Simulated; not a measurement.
# C2H10NO4Ta: a spread of methods and bases

Aim: run C2H10NO4Ta under a spread of inputs, and see what each costs and gives.

The runs use an electronic-structure code, Gaussian basis; the settings change from run to run.

## 1. The molecule

An earlier PBE0-D4 in a triple-zeta def2 set relaxation fixed the geometry. Ta takes a core potential in def2 sets; no spin-orbit term is included.

SMILES `C[N](C)[Ta]([OH])([OH])([OH])[OH]`, 18 atoms, charge 0, spin multiplicity 1.

Atoms are counted from 1 here; the program's logs count them from 0.

Bond lengths: C1–N2 1.446 Å, C1–H9 1.098 Å, C1–H10 1.098 Å, C1–H11 1.090 Å, N2–C3 1.446 Å, N2–Ta4 1.965 Å, C3–H12 1.090 Å, C3–H13 1.098 Å, C3–H14 1.098 Å, Ta4–O5 1.932 Å, Ta4–O6 1.932 Å, Ta4–O7 1.946 Å, Ta4–O8 1.947 Å, O5–H15 0.956 Å, O6–H16 0.956 Å, O7–H17 0.960 Å, O8–H18 0.960 Å. Angles: N2–C1–H9 110.9°, N2–C1–H10 110.8°, N2–C1–H11 110.8°, H9–C1–H10 107.9°, H9–C1–H11 108.4°, H10–C1–H11 107.9°, C1–N2–C3 113.1°, C1–N2–Ta4 123.4°, C3–N2–Ta4 123.5°, N2–C3–H12 110.8°, N2–C3–H13 110.8°, N2–C3–H14 110.9°, H12–C3–H13 107.9°, H12–C3–H14 108.4°, H13–C3–H14 107.9°, N2–Ta4–O5 98.0°, N2–Ta4–O6 98.0°, N2–Ta4–O7 113.5° and more.

## 2. RPA/def2-mTZVP

The input, in.yaml:

```yaml
crystal:
  periodic: [false, false, false]
  atoms:
    - {symbol: C, position_ang: [1.629592, 0.170495, -1.251287]}
    - {symbol: N, position_ang: [0.783644, -0.338854, -0.194801]}
    - {symbol: C, position_ang: [1.364811, -1.464019, 0.503430]}
    - {symbol: Ta, position_ang: [-0.973972, 0.421438, 0.247221]}
    - {symbol: O, position_ang: [-1.519315, 0.899633, -1.543290]}
    - {symbol: O, position_ang: [-0.912000, 0.151057, 2.159437]}
    - {symbol: O, position_ang: [-0.932685, 2.342883, 0.555700]}
    - {symbol: O, position_ang: [-2.402772, -0.900324, 0.289988]}
    - {symbol: H, position_ang: [2.586939, 0.526797, -0.849041]}
    - {symbol: H, position_ang: [1.844052, -0.612833, -1.990309]}
    - {symbol: H, position_ang: [1.145666, 0.997657, -1.770774]}
    - {symbol: H, position_ang: [0.710686, -1.801328, 1.307513]}
    - {symbol: H, position_ang: [2.331226, -1.190244, 0.947111]}
    - {symbol: H, position_ang: [1.533634, -2.305119, -0.181617]}
    - {symbol: H, position_ang: [-1.904271, 1.711951, -1.870003]}
    - {symbol: H, position_ang: [-1.574204, -0.217214, 2.743134]}
    - {symbol: H, position_ang: [-0.839929, 2.625822, 1.468023]}
    - {symbol: H, position_ang: [-2.908704, -1.006596, -0.518534]}
basis:
  gaussian: {orbitals: def2-mTZVP}
hamiltonian: {xc: {name: HF}}
correlation: {method: rpa}
```

Launch:

```sh
dft run in.yaml --threads 4 --pin off --events-out ev --progress --plain --max-ram 66560MiB --backend cpu
```

The program printed:

```text
Functional definition: HF
  name "HF"
  cite "Fock, Z. Phys. 61, 126 (1930) doi:10.1007/BF01340294"
  parent pbe
  exchange = exact_x
  correlation = 0
2148 factors; integrals over basis functions are off by at most 1.0e-3 eV
mean field evaluation 1: about -13381.0817 eV, gradient 8.1e1 eV
mean field evaluation 2: about -13381.2760 eV, gradient 8.2e1 eV
mean field evaluation 4: about -13392.8960 eV, gradient 5.8e0 eV
mean field evaluation 8: about -13393.0073 eV, gradient 3.3e-1 eV
mean field -13393.00819734 eV, -492.1839731452 hartree, gradient 2.9e-6 eV, S^2 0.000000; 0 other end points of the search recorded, 0 dependent functions left out
7 core orbitals not correlated: weight in the atoms' cores, before any rotation towards them, 1.000 or more for the frozen orbitals, at most 0.000 for the correlated occupied ones
reference -13393.00819734 eV, -492.1839731452 hartree; 30, 30 occupied and 182, 182 virtual orbitals, 2148 factors
Total energy: -13439.18956720 eV, -493.8811071848 hartree
```

It took 8.5 s on 4 threads of AMD EPYC 7R13, shared host.

## 3. B3LYP5/def2-SVP

Set apart from the defaults: a grid of angular degree 47, a point charge of 2.00 e beside it, high accuracy.

in.yaml, as its differences from that of step 2:

```diff
@@ -22,4 +22,5 @@
 basis:
-  gaussian: {orbitals: def2-mTZVP}
-hamiltonian: {xc: {name: HF}}
-correlation: {method: rpa}
+  gaussian: {orbitals: def2-SVP, final_grid: {core_spheres: 20, valence_spheres: 16, degree: 47}, point_charges: [{charge: 2.00, position_ang: [6.789, -0.252, -0.253]}]}
+hamiltonian: {xc: {name: B3LYP5}}
+accuracy: high
+output: {forces: true}
```

Same command.

The program printed (excerpt; [...] marks lines left out):

```text
Functional definition: B3LYP5
  name "B3LYP5"
  cite "Stephens, Devlin, Chabalowski & Frisch, J. Phys. Chem. 98, 11623 (1994) doi:10.1021/j100096a001"
  cite "Becke, Phys. Rev. A 38, 3098 (1988) doi:10.1103/PhysRevA.38.3098"
  cite "Lee, Yang & Parr, Phys. Rev. B 37, 785 (1988) doi:10.1103/PhysRevB.37.785"
  cite "Vosko, Wilk & Nusair, Can. J. Phys. 58, 1200 (1980) doi:10.1139/p80-159"
[...]
4409 factors; integrals over basis functions are off by at most 1.6e-7 eV
[...]
mean field -13457.34428841 eV, -494.5482808836 hartree, gradient 2.0e-8 eV, S^2 0.000000; 0 other end points of the search recorded, 0 dependent functions left out
[...]
reference -13457.34434529 eV, -494.5482829737 hartree; 37, 37 occupied and 143, 143 virtual orbitals, 4409 factors
Total energy: -13457.34434529 eV, -494.5482829737 hartree
[...]
Atom 8 at     2.586939     0.526797    -0.849041 Å, force     0.683986     0.266779     0.217628 eV/Å
Atom 9 at     1.844052    -0.612833    -1.990309 Å, force     0.119555    -0.224209    -0.326621 eV/Å
Atom 10 at     1.145666     0.997657    -1.770774 Å, force    -0.068121     0.246659    -0.177985 eV/Å
Atom 11 at     0.710686    -1.801328     1.307513 Å, force    -0.105649    -0.111834     0.257711 eV/Å
Atom 12 at     2.331226    -1.190244     0.947111 Å, force     0.537750     0.106906     0.306103 eV/Å
Atom 13 at     1.533634    -2.305119    -0.181617 Å, force     0.073846    -0.343806    -0.163541 eV/Å
Atom 14 at    -1.904271     1.711951    -1.870003 Å, force    -0.286144     0.371590    -0.278889 eV/Å
Atom 15 at    -1.574204    -0.217214     2.743134 Å, force    -0.335504    -0.153170     0.400595 eV/Å
Atom 16 at    -0.839929     2.625822     1.468023 Å, force    -0.054913     0.245374     0.394280 eV/Å
Atom 17 at    -2.908704    -1.006596    -0.518534 Å, force    -0.356160    -0.129102    -0.323851 eV/Å
Dipole moment:    -0.610437     0.040636     0.024353 e Å
```

Run time: 14 s. Hardware: 4 threads of AMD EPYC 7R13, shared host; peak memory 1.3 GiB.

Largest force 1.412 eV/Å, dipole 2.94 D.

## 4. SVWN5/def2-mTZVPP

This run has charge +1, multiplicity 2, atoms shaken by 0.08 Å, the search for lower states set to off.

The input, in.yaml:

```yaml
crystal:
  periodic: [false, false, false]
  atoms:
    - {symbol: C, position_ang: [1.418735, 0.016487, -1.223478]}
    - {symbol: N, position_ang: [0.897979, -0.324076, -0.298227]}
    - {symbol: C, position_ang: [1.487405, -1.331456, 0.543578]}
    - {symbol: Ta, position_ang: [-0.894833, 0.415001, 0.219178]}
    - {symbol: O, position_ang: [-1.416177, 0.912462, -1.510952]}
    - {symbol: O, position_ang: [-0.999182, -0.047345, 2.237449]}
    - {symbol: O, position_ang: [-1.017900, 2.284619, 0.524164]}
    - {symbol: O, position_ang: [-2.376859, -0.948719, 0.200046]}
    - {symbol: H, position_ang: [2.681967, 0.604397, -0.803253]}
    - {symbol: H, position_ang: [2.008778, -0.646619, -2.137008]}
    - {symbol: H, position_ang: [1.093117, 0.998543, -1.874809]}
    - {symbol: H, position_ang: [0.662648, -1.717014, 1.272861]}
    - {symbol: H, position_ang: [2.302701, -1.174762, 0.986648]}
    - {symbol: H, position_ang: [1.536380, -2.292048, -0.094213]}
    - {symbol: H, position_ang: [-1.956711, 1.754311, -1.842159]}
    - {symbol: H, position_ang: [-1.719036, -0.282279, 2.678524]}
    - {symbol: H, position_ang: [-0.762826, 2.539154, 1.558462]}
    - {symbol: H, position_ang: [-2.838288, -0.980703, -0.448098]}
basis:
  gaussian: {orbitals: def2-mTZVPP}
total_charge: 1
magnetization: {spin_polarized: true, initial_magnetization: 1}
hamiltonian: {xc: {name: SVWN5}}
scf: {lower_state_search: off}
output: {forces: true}
```

Launched as before.

The program printed (excerpt; [...] marks lines left out):

```text
Functional definition: SVWN5
  name "SVWN5"
  cite "Dirac, Proc. Camb. Phil. Soc. 26, 376 (1930) doi:10.1017/S0305004100016108"
  cite "Slater, Phys. Rev. 81, 385 (1951) doi:10.1103/PhysRev.81.385"
  cite "Vosko, Wilk & Nusair, Can. J. Phys. 58, 1200 (1980) doi:10.1139/p80-159"
[...]
2043 factors; their error is unknown
[...]
mean field -13369.10296400 eV, -491.3054720236 hartree, gradient 2.7e-6 eV, S^2 0.754283; 0 other end points of the search recorded, 0 dependent functions left out
[...]
reference -13369.10300484 eV, -491.3054735244 hartree; 37, 36 occupied and 207, 208 virtual orbitals, 2043 factors
Total energy: -13369.10300484 eV, -491.3054735244 hartree
Atom 0 at     1.418735     0.016487    -1.223478 Å, force    12.909563     9.642111   -20.639434 eV/Å
Atom 1 at     0.897979    -0.324076    -0.298227 Å, force    -7.525440    -6.951032    16.550088 eV/Å
[...]
Atom 10 at     1.093117     0.998543    -1.874809 Å, force    -0.088107    -2.106655     1.465645 eV/Å
Atom 11 at     0.662648    -1.717014     1.272861 Å, force     1.293516     0.957763    -0.487350 eV/Å
Atom 12 at     2.302701    -1.174762     0.986648 Å, force     7.169679     2.102691     3.596792 eV/Å
Atom 13 at     1.536380    -2.292048    -0.094213 Å, force     0.501824     1.080295     0.442018 eV/Å
Atom 14 at    -1.956711     1.754311    -1.842159 Å, force     1.450299    -2.353309     0.809264 eV/Å
Atom 15 at    -1.719036    -0.282279     2.678524 Å, force    -5.576182    -1.880094     3.468663 eV/Å
Atom 16 at    -0.762826     2.539154     1.558462 Å, force    -1.061375    -0.712522    -3.306108 eV/Å
Atom 17 at    -2.838288    -0.980703    -0.448098 Å, force    -9.881117    -0.749849   -13.696544 eV/Å
Dipole moment:     1.151162    -0.064115    -0.553494 e Å
Checks for a lower state left out: stability, starts, cluster_reference, orbital_swaps, neighbouring_geometries, increment
```

Wall time 3.2 s (4 threads of AMD EPYC 7R13, shared host).

Largest force 26.184 eV/Å, ⟨S²⟩ 0.754.

## 5. revPBE0/def2-TZVP

Options: charge +1, multiplicity 2, high accuracy.

The input, in.yaml:

```yaml
crystal:
  periodic: [false, false, false]
  atoms:
    - {symbol: C, position_ang: [1.629592, 0.170495, -1.251287]}
    - {symbol: N, position_ang: [0.783644, -0.338854, -0.194801]}
    - {symbol: C, position_ang: [1.364811, -1.464019, 0.503430]}
    - {symbol: Ta, position_ang: [-0.973972, 0.421438, 0.247221]}
    - {symbol: O, position_ang: [-1.519315, 0.899633, -1.543290]}
    - {symbol: O, position_ang: [-0.912000, 0.151057, 2.159437]}
    - {symbol: O, position_ang: [-0.932685, 2.342883, 0.555700]}
    - {symbol: O, position_ang: [-2.402772, -0.900324, 0.289988]}
    - {symbol: H, position_ang: [2.586939, 0.526797, -0.849041]}
    - {symbol: H, position_ang: [1.844052, -0.612833, -1.990309]}
    - {symbol: H, position_ang: [1.145666, 0.997657, -1.770774]}
    - {symbol: H, position_ang: [0.710686, -1.801328, 1.307513]}
    - {symbol: H, position_ang: [2.331226, -1.190244, 0.947111]}
    - {symbol: H, position_ang: [1.533634, -2.305119, -0.181617]}
    - {symbol: H, position_ang: [-1.904271, 1.711951, -1.870003]}
    - {symbol: H, position_ang: [-1.574204, -0.217214, 2.743134]}
    - {symbol: H, position_ang: [-0.839929, 2.625822, 1.468023]}
    - {symbol: H, position_ang: [-2.908704, -1.006596, -0.518534]}
basis:
  gaussian: {orbitals: def2-TZVP}
total_charge: 1
magnetization: {spin_polarized: true, initial_magnetization: 1}
hamiltonian: {xc: {name: revPBE0}}
accuracy: high
```

Launch:

```sh
dft run in.yaml --threads 4 --pin off --events-out ev --progress --plain --max-ram 66560MiB --backend cuda --devices 0, --max-vram 37GiB
```

The program printed (excerpt; [...] marks lines left out):

```text
Functional definition: revPBE0
  name "revPBE0"
  cite "Zhang & Yang, Phys. Rev. Lett. 80, 890 (1998) doi:10.1103/PhysRevLett.80.890"
  cite "Adamo & Barone, J. Chem. Phys. 110, 6158 (1999) doi:10.1063/1.478522"
  cite "Perdew, Burke & Ernzerhof, Phys. Rev. Lett. 77, 3865 (1996) doi:10.1103/PhysRevLett.77.3865"
[...]
6015 factors; integrals over basis functions are off by at most 5.9e-6 eV
[...]
mean field -13464.39131202 eV, -494.8072542244 hartree, gradient 3.0e-8 eV, S^2 0.756628; 0 other end points of the search recorded, 0 dependent functions left out
reference -13464.39131724 eV, -494.8072544163 hartree; 37, 36 occupied and 280, 281 virtual orbitals, 6015 factors
Total energy: -13464.39131724 eV, -494.8072544163 hartree
```

It took 13 s on 1 × H100 (card shared with other runs) with 4 threads of AMD EPYC 7R13, shared host; peak host memory 1.6 GiB.

⟨S²⟩ 0.757.

## 6. SVWN5/def2-SVP

Set apart from the defaults: charge -1, multiplicity 2, a grid of angular degree 23.

in.yaml, as its differences from that of step 5:

```diff
@@ -22,6 +22,6 @@
 basis:
-  gaussian: {orbitals: def2-TZVP}
-total_charge: 1
+  gaussian: {orbitals: def2-SVP, final_grid: {core_spheres: 8, valence_spheres: 7, degree: 23}}
+total_charge: -1
 magnetization: {spin_polarized: true, initial_magnetization: 1}
-hamiltonian: {xc: {name: revPBE0}}
-accuracy: high
+hamiltonian: {xc: {name: SVWN5}}
+output: {forces: true}
```

Launch:

```sh
dft run in.yaml --threads 4 --pin off --events-out ev --progress --plain --max-ram 66560MiB --backend cpu
```

The program printed (excerpt; [...] marks lines left out):

```text
Functional definition: SVWN5
  name "SVWN5"
  cite "Dirac, Proc. Camb. Phil. Soc. 26, 376 (1930) doi:10.1017/S0305004100016108"
  cite "Slater, Phys. Rev. 81, 385 (1951) doi:10.1103/PhysRev.81.385"
  cite "Vosko, Wilk & Nusair, Can. J. Phys. 58, 1200 (1980) doi:10.1139/p80-159"
[...]
1944 factors; their error is unknown
[...]
mean field -13369.35340917 eV, -491.3146757136 hartree, gradient 6.8e-6 eV, S^2 0.750782; 8 other end points of the search recorded, 0 dependent functions left out
[...]
reference -13369.35347163 eV, -491.3146780093 hartree; 38, 37 occupied and 142, 143 virtual orbitals, 1944 factors
Total energy: -13369.35347163 eV, -491.3146780093 hartree
Atom 0 at     1.629592     0.170495    -1.251287 Å, force    -0.817492    -0.546347     1.078572 eV/Å
Atom 1 at     0.783644    -0.338854    -0.194801 Å, force     1.136643    -0.492126    -0.285156 eV/Å
[...]
Atom 8 at     2.586939     0.526797    -0.849041 Å, force     0.738019     0.275494     0.261781 eV/Å
Atom 9 at     1.844052    -0.612833    -1.990309 Å, force     0.194852    -0.543823    -0.562172 eV/Å
Atom 10 at     1.145666     0.997657    -1.770774 Å, force    -0.439835     0.547628    -0.341180 eV/Å
Atom 11 at     0.710686    -1.801328     1.307513 Å, force    -0.506095    -0.140199     0.578145 eV/Å
Atom 12 at     2.331226    -1.190244     0.947111 Å, force     0.718315     0.149760     0.333335 eV/Å
Atom 13 at     1.533634    -2.305119    -0.181617 Å, force     0.148756    -0.657421    -0.484407 eV/Å
Atom 14 at    -1.904271     1.711951    -1.870003 Å, force    -0.477200     1.585526    -0.443026 eV/Å
Atom 15 at    -1.574204    -0.217214     2.743134 Å, force    -1.207309    -0.872050     0.859508 eV/Å
Atom 16 at    -0.839929     2.625822     1.468023 Å, force     0.066359    -0.098555     0.627011 eV/Å
Atom 17 at    -2.908704    -1.006596    -0.518534 Å, force    -0.144021     0.131612    -0.608021 eV/Å
Dipole moment:     0.149131    -0.066084    -0.039088 e Å
```

Run time: 8.5 s. Hardware: 4 threads of AMD EPYC 7R13, shared host.

Largest force 1.720 eV/Å, ⟨S²⟩ 0.751.

(Continued in part 2 of 2.)
